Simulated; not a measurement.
# C₃H₉GaO₂: one molecule under many settings, part 2 of 2

Gaussian basis; the settings change from run to run. Earlier steps stand in the parts before.

**8. HF/cc-pVDZ**

Options: atoms shaken by 0.15 Å.

Input file in.yaml:

```yaml
crystal:
  periodic: [false, false, false]
  atoms:
    - {symbol: C, position_ang: [-0.971150, 0.905450, 0.846240]}
    - {symbol: C, position_ang: [0.103456, 0.543767, 0.202628]}
    - {symbol: C, position_ang: [-0.177457, 0.922061, -1.369782]}
    - {symbol: Ga, position_ang: [0.768865, -1.267865, 0.419270]}
    - {symbol: O, position_ang: [1.676468, -2.160224, -0.980868]}
    - {symbol: O, position_ang: [-0.024617, -2.249634, 0.789224]}
    - {symbol: H, position_ang: [-1.814740, 0.517462, 0.736699]}
    - {symbol: H, position_ang: [-0.716140, 0.682276, 2.086495]}
    - {symbol: H, position_ang: [-0.980671, 1.812759, 0.971964]}
    - {symbol: H, position_ang: [1.069841, 1.066537, 0.546634]}
    - {symbol: H, position_ang: [-0.213477, 2.348586, -1.207959]}
    - {symbol: H, position_ang: [0.401300, 1.192035, -1.753905]}
    - {symbol: H, position_ang: [-0.878284, 0.652074, -1.555192]}
    - {symbol: H, position_ang: [2.428782, -1.368432, -1.716075]}
    - {symbol: H, position_ang: [-0.622878, -2.232352, 1.980937]}
basis:
  gaussian: {orbitals: cc-pVDZ}
hamiltonian: {xc: {name: HF}}
output: {forces: true}
```

Launch:

```
$ dft run in.yaml --threads 4 --pin off --events-out ev --progress --plain --max-ram 11315MiB
```

The program printed:

```text
Functional definition: HF
  name "HF"
  cite "Fock, Z. Phys. 61, 126 (1930) doi:10.1007/BF01340294"
  parent pbe
  exchange = exact_x
  correlation = 0
1371 factors; integrals over basis functions are off by at most 1.2e-3 eV
mean field evaluation 1: about -59606.6069 eV, gradient 6.6e1 eV
mean field evaluation 2: about -59606.8116 eV, gradient 6.6e1 eV
mean field evaluation 4: about -59617.2194 eV, gradient 6.5e0 eV
mean field evaluation 8: about -59617.3921 eV, gradient 7.3e-1 eV
mean field -59617.39499979 eV, -2190.8988561206 hartree, gradient 2.4e-5 eV, S^2 0.000000; 0 other end points of the search recorded, 0 dependent functions left out
the calculation of the forces begins
reference -59617.39499979 eV, -2190.8988561206 hartree; 37, 37 occupied and 105, 105 virtual orbitals, 1371 factors
Total energy: -59617.39499979 eV, -2190.8988561206 hartree
Atom 0 at    -0.971150     0.905450     0.846240 Å, force     1.326127    -3.321770    11.566696 eV/Å
Atom 1 at     0.103456     0.543767     0.202628 Å, force    10.962447    -1.784438    -8.224347 eV/Å
Atom 2 at    -0.177457     0.922061    -1.369782 Å, force     0.127282     4.494557    31.300022 eV/Å
Atom 3 at     0.768865    -1.267865     0.419270 Å, force    26.745167    32.132491   -16.573000 eV/Å
Atom 4 at     1.676468    -2.160224    -0.980868 Å, force     4.476936     5.173946    -3.287003 eV/Å
Atom 5 at    -0.024617    -2.249634     0.789224 Å, force   -30.992305   -34.635749    22.063139 eV/Å
Atom 6 at    -1.814740     0.517462     0.736699 Å, force    -7.826063    -3.767646    -1.784369 eV/Å
Atom 7 at    -0.716140     0.682276     2.086495 Å, force    -1.124286     0.084168    -2.711412 eV/Å
Atom 8 at    -0.980671     1.812759     0.971964 Å, force    -1.269115    10.689998     0.585208 eV/Å
Atom 9 at     1.069841     1.066537     0.546634 Å, force    -1.792794     0.271115    -0.670768 eV/Å
Atom 10 at    -0.213477     2.348586    -1.207959 Å, force    -1.458606    -3.593068    -0.127686 eV/Å
Atom 11 at     0.401300     1.192035    -1.753905 Å, force    29.437164     9.818364   -20.726513 eV/Å
Atom 12 at    -0.878284     0.652074    -1.555192 Å, force   -27.433092   -10.783348    -8.693436 eV/Å
Atom 13 at     2.428782    -1.368432    -1.716075 Å, force    -4.099632    -4.246062     4.041188 eV/Å
Atom 14 at    -0.622878    -2.232352     1.980937 Å, force     2.920771    -0.532556    -6.757720 eV/Å
Dipole moment:    -0.062172     0.513252     0.770251 e Å
```

Wall time 2.1 s (4 threads of Arm Neoverse V2, shared host); peak memory 0.33 GiB.

Largest force 51.448 eV/Å, dipole 4.46 D.

**9. r2SCAN50/def2-TZVP**

Options: charge +1, multiplicity 2, atoms shaken by 0.15 Å, D3(BJ) with three-body dispersion, the search for lower states set to full.

Input file in.yaml:

```yaml
crystal:
  periodic: [false, false, false]
  atoms:
    - {symbol: C, position_ang: [-1.032019, 0.889257, 1.047434]}
    - {symbol: C, position_ang: [0.124283, 0.498677, 0.086750]}
    - {symbol: C, position_ang: [0.133731, 1.206936, -1.108680]}
    - {symbol: Ga, position_ang: [0.881137, -1.569000, -0.214255]}
    - {symbol: O, position_ang: [1.925660, -2.526562, -0.776951]}
    - {symbol: O, position_ang: [-0.085151, -2.538439, 1.278463]}
    - {symbol: H, position_ang: [-1.901413, 0.101952, 0.740319]}
    - {symbol: H, position_ang: [-0.636808, 0.625194, 2.158073]}
    - {symbol: H, position_ang: [-0.996096, 1.645754, 1.083364]}
    - {symbol: H, position_ang: [1.309400, 1.063821, 0.729074]}
    - {symbol: H, position_ang: [-0.161817, 2.100090, -1.094904]}
    - {symbol: H, position_ang: [0.795028, 0.960514, -1.864491]}
    - {symbol: H, position_ang: [-0.677014, 0.541478, -1.774939]}
    - {symbol: H, position_ang: [2.149122, -1.355535, -1.585649]}
    - {symbol: H, position_ang: [-0.596512, -2.255839, 1.840324]}
basis:
  gaussian: {orbitals: def2-TZVP}
total_charge: 1
magnetization: {spin_polarized: true, initial_magnetization: 1}
hamiltonian: {xc: {name: r2SCAN50}, dispersion: d3bjatm}
scf: {lower_state_search: full}
```

The command is unchanged.

The program printed:

```text
Functional definition: r2SCAN50
  name "r2SCAN50"
  cite "Bursch, Neugebauer, Ehlert & Grimme, J. Chem. Phys. 156, 134105 (2022) doi:10.1063/5.0086040"
  cite "Furness, Kaplan, Ning, Perdew & Sun, J. Phys. Chem. Lett. 11, 8208 (2020) doi:10.1021/acs.jpclett.0c02405"
  cite "Furness, Kaplan, Ning, Perdew & Sun, J. Phys. Chem. Lett. 11, 9248 (2020) doi:10.1021/acs.jpclett.0c03077"
  parent r2scan
  parameter a = 0.5
  parameter k0 = 0.174
  parameter k1 = 0.065
  parameter a1 = 4.9479
  exchange = (1 - a)*r2scan_x(k0 = k0, k1 = k1, a1 = a1) + a*exact_x
  correlation = r2scan_c
1866 factors; their error is unknown
mean field evaluation 1: about -59680.1757 eV, gradient 7.8e1 eV
mean field evaluation 2: about -59626.4802 eV, gradient 1.3e2 eV
mean field evaluation 4: about -59703.5867 eV, gradient 7.9e0 eV
mean field evaluation 8: about -59704.0683 eV, gradient 1.2e0 eV
mean field evaluation 16: about -59704.1949 eV, gradient 1.5e-1 eV
mean field evaluation 32: about -59704.5766 eV, gradient 9.0e-1 eV
mean field evaluation 64: about -59656.6295 eV, gradient 6.2e1 eV
mean field evaluation 96: about -59703.9043 eV, gradient 4.7e-1 eV
mean field evaluation 128: about -59704.6016 eV, gradient 1.7e-2 eV
mean field evaluation 160: about -59703.7746 eV, gradient 1.9e0 eV
mean field -59704.60165778 eV, -2194.1036416909 hartree, gradient 1.8e-5 eV, S^2 0.818862; 10 other end points of the search recorded, 0 dependent functions left out
reference -59704.60166685 eV, -2194.1036420241 hartree; 37, 36 occupied and 220, 221 virtual orbitals, 1866 factors
Total energy: -59704.72426888 eV, -2194.1081475657 hartree
```

It took 2.2 min on 4 threads of Arm Neoverse V2, shared host; peak memory 1.8 GiB.

⟨S²⟩ 0.819.

**10. SVWN5/cc-pVTZ-DK**

Set apart from the defaults: multiplicity 3, atoms shaken by 0.03 Å, the search for lower states set to off.

Input file in.yaml:

```yaml
crystal:
  periodic: [false, false, false]
  atoms:
    - {symbol: C, position_ang: [-0.915783, 0.836464, 1.047121]}
    - {symbol: C, position_ang: [0.164668, 0.518210, 0.135801]}
    - {symbol: C, position_ang: [-0.074350, 1.037712, -1.303923]}
    - {symbol: Ga, position_ang: [0.715493, -1.388215, 0.101791]}
    - {symbol: O, position_ang: [1.882247, -2.161836, -0.987664]}
    - {symbol: O, position_ang: [0.015615, -2.607485, 1.202722]}
    - {symbol: H, position_ang: [-1.970420, 0.295849, 0.752959]}
    - {symbol: H, position_ang: [-0.778477, 0.494438, 2.121686]}
    - {symbol: H, position_ang: [-1.230977, 1.914272, 1.118270]}
    - {symbol: H, position_ang: [1.048783, 0.995962, 0.474476]}
    - {symbol: H, position_ang: [-0.264581, 2.116973, -1.333482]}
    - {symbol: H, position_ang: [0.763574, 0.917412, -1.951830]}
    - {symbol: H, position_ang: [-0.986269, 0.593152, -1.723059]}
    - {symbol: H, position_ang: [2.305647, -1.587182, -1.585205]}
    - {symbol: H, position_ang: [-0.652256, -2.299856, 1.804136]}
basis:
  gaussian: {orbitals: cc-pVTZ-DK}
magnetization: {spin_polarized: true, initial_magnetization: 2}
hamiltonian: {xc: {name: SVWN5}}
scf: {lower_state_search: off}
output: {forces: true}
```

Same command.

The program printed:

```text
Functional definition: SVWN5
  name "SVWN5"
  cite "Dirac, Proc. Camb. Phil. Soc. 26, 376 (1930) doi:10.1017/S0305004100016108"
  cite "Slater, Phys. Rev. 81, 385 (1951) doi:10.1103/PhysRev.81.385"
  cite "Vosko, Wilk & Nusair, Can. J. Phys. 58, 1200 (1980) doi:10.1139/p80-159"
  exchange = slater_x
  correlation = vwn5_c
these checks for a lower state are left out or cut short: stability, starts, cluster_reference, orbital_swaps, neighbouring_geometries, increment
1739 factors; their error is unknown
mean field evaluation 1: about -60078.5759 eV, gradient 8.6e1 eV
mean field evaluation 2: about -59948.2262 eV, gradient 1.8e2 eV
mean field evaluation 4: about -60099.9131 eV, gradient 3.2e1 eV
mean field evaluation 8: about -60105.6171 eV, gradient 5.5e0 eV
mean field evaluation 16: about -60105.7354 eV, gradient 4.2e-2 eV
mean field -60105.73539483 eV, -2208.8450346294 hartree, gradient 4.5e-6 eV, S^2 2.001897; 0 other end points of the search recorded, 0 dependent functions left out
the calculation of the forces begins
reference -60105.73544411 eV, -2208.8450364404 hartree; 38, 36 occupied and 281, 283 virtual orbitals, 1739 factors
Total energy: -60105.73544411 eV, -2208.8450364404 hartree
Relativity: scalar
Atom 0 at    -0.915783     0.836464     1.047121 Å, force    -3.348238    -1.550464     1.176247 eV/Å
Atom 1 at     0.164668     0.518210     0.135801 Å, force    -2.084950     4.300635    -2.141045 eV/Å
Atom 2 at    -0.074350     1.037712    -1.303923 Å, force    -0.774369    -0.879020     1.550460 eV/Å
Atom 3 at     0.715493    -1.388215     0.101791 Å, force     0.618692    -2.075604     0.185837 eV/Å
Atom 4 at     1.882247    -2.161836    -0.987664 Å, force    -0.788833    -1.567621     1.099280 eV/Å
Atom 5 at     0.015615    -2.607485     1.202722 Å, force     0.687473    -0.489346    -0.581937 eV/Å
Atom 6 at    -1.970420     0.295849     0.752959 Å, force     2.041754     0.981428     0.279671 eV/Å
Atom 7 at    -0.778477     0.494438     2.121686 Å, force     0.284178     0.233736    -0.768760 eV/Å
Atom 8 at    -1.230977     1.914272     1.118270 Å, force     0.421923    -0.405594    -0.283624 eV/Å
Atom 9 at     1.048783     0.995962     0.474476 Å, force     1.921532    -0.136832     0.723935 eV/Å
Atom 10 at    -0.264581     2.116973    -1.333482 Å, force    -0.101904     0.374396     0.506676 eV/Å
Atom 11 at     0.763574     0.917412    -1.951830 Å, force     0.973373    -0.581433    -0.757379 eV/Å
Atom 12 at    -0.986269     0.593152    -1.723059 Å, force    -0.031246    -0.230987    -0.247887 eV/Å
Atom 13 at     2.305647    -1.587182    -1.585205 Å, force     1.409106     1.599058    -1.881868 eV/Å
Atom 14 at    -0.652256    -2.299856     1.804136 Å, force    -1.228490     0.427646     1.140394 eV/Å
Dipole moment:    -0.364877     1.062292    -0.042912 e Å
Checks for a lower state left out: stability, starts, cluster_reference, orbital_swaps, neighbouring_geometries, increment
```

It took 5.5 s on 4 threads of Arm Neoverse V2, shared host; peak memory 0.59 GiB.

Largest force 5.237 eV/Å, dipole 5.40 D, ⟨S²⟩ 2.002.

**11. All runs side by side**

```csv
level,charge,multiplicity,geometry,functions,energy (eV),time
wB97/cc-pVDZ,0,1,relaxed,142,-59733.873,8 s
wPBEh/def2-TZVPD,1,2,relaxed,326,-59710.710,15 s
B97/cc-pVDZ,0,1,shaken,142,-59725.555,7 s
r2SCAN/aug-pcseg-2,0,1,relaxed,496,-59728.505,21 s
r2SCAN/cc-pVTZ,0,1,relaxed,319,-59731.456,45 s
B2PLYP/def2-TZVPD,0,1,relaxed,326,-59719.215,19 s
HF/cc-pVDZ,0,1,shaken,142,-59617.395,2.1 s
r2SCAN50/def2-TZVP,1,2,shaken,257,-59704.724,2.2 min
SVWN5/cc-pVTZ-DK,0,3,shaken,319,-60105.735,5.5 s
```

**12. Outcome**

The summary covers parts 1 to 2.

```
                                         quantity                        value
                                             runs                            9
                                         quickest            HF/cc-pVDZ, 2.1 s
                                          slowest  r2SCAN50/def2-TZVP, 2.2 min
spread of total energies, same state and geometry                      14.7 eV
                  dipole, same state and geometry               3.85 to 3.90 D
```

In words: Run time spans a factor of 65, from HF/cc-pVDZ to r2SCAN50/def2-TZVP. The jobs differ in tasks and options as well as level. Total energies at one charge and spin differ by 15 eV between levels, so only differences within one level mean anything. At the PBE0-D4/def2-TZVP geometry and in the same state, the sound runs without point charges leave forces up to 0.51 eV/Å (wB97/cc-pVDZ), against 51.4 eV/Å where the atoms were moved.
